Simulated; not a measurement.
Crystal: BiTeBr.

```
CELL_PARAMETERS angstrom
4.30963 0.00000 0.00000
-2.15481 3.73224 0.00000
0.00000 0.00000 6.80777
ATOMIC_POSITIONS crystal
Bi 0.00000 0.00000 0.00615
Te 0.33333 0.66667 0.26093
Br 0.66667 0.33333 0.73292
```

The cell is a database's computed one.

* Program: an electronic-structure code
* Task: single point
* Functional: PBE
* Potentials or basis: all-electron LAPW, scalar-relativistic
* Cutoff: 210 eV (chosen from the basis error)
* Basis error allowed: 0.001 eV/atom
* k mesh: 7 × 7 × 4
* Occupations: fermi-dirac, width 0.05 eV
* Spin: no spin polarisation

On this cell: pressure 1.0 GPa; largest force 0.112 eV/Å; band gap on the k mesh 1.29 eV, direct.

The same run follows on a disturbed copy (atoms moved at random, drawn with an rms of 0.05 Å):

```
Bi Te Br
1.0
     4.30963    0.00000    0.00000
    -2.15481    3.73224    0.00000
     0.00000    0.00000    6.80777
Bi Te Br
1 1 1
Cartesian
  -0.0138 -0.0087 0.0468
  0.0080 2.4941 1.7848
  2.1451 1.2616 4.9189
```

Problem. What does the disturbed cell give?

Solution. The energy moves by +1.8 meV/atom; pressure 0.4 GPa; largest force 0.238 eV/Å; band gap on the k mesh 1.25 eV, direct.

Forces in eV/Å, atoms in the order of the input:
```
Bi   0.067  0.046 -0.224
Te  -0.086 -0.031  0.057
Br   0.019 -0.015  0.167
```

Stress tensor (GPa, compression positive):
```
 0.54  0.13 -0.26
 0.13  0.51 -0.04
-0.26 -0.04  0.20
```

Of two timed runs behind this (PBE single point; inputs of 3 atoms), the shorter needed 39 s of wall time and the longer 2.4 min, on 2 threads of Arm Neoverse V1. Launch command: `dft run input.yaml --threads 2 --pin off --max-ram 6144MiB --backend cpu --events-out ev --progress --plain --runs-dir out`. The hosts were shared, and the program was a development build.
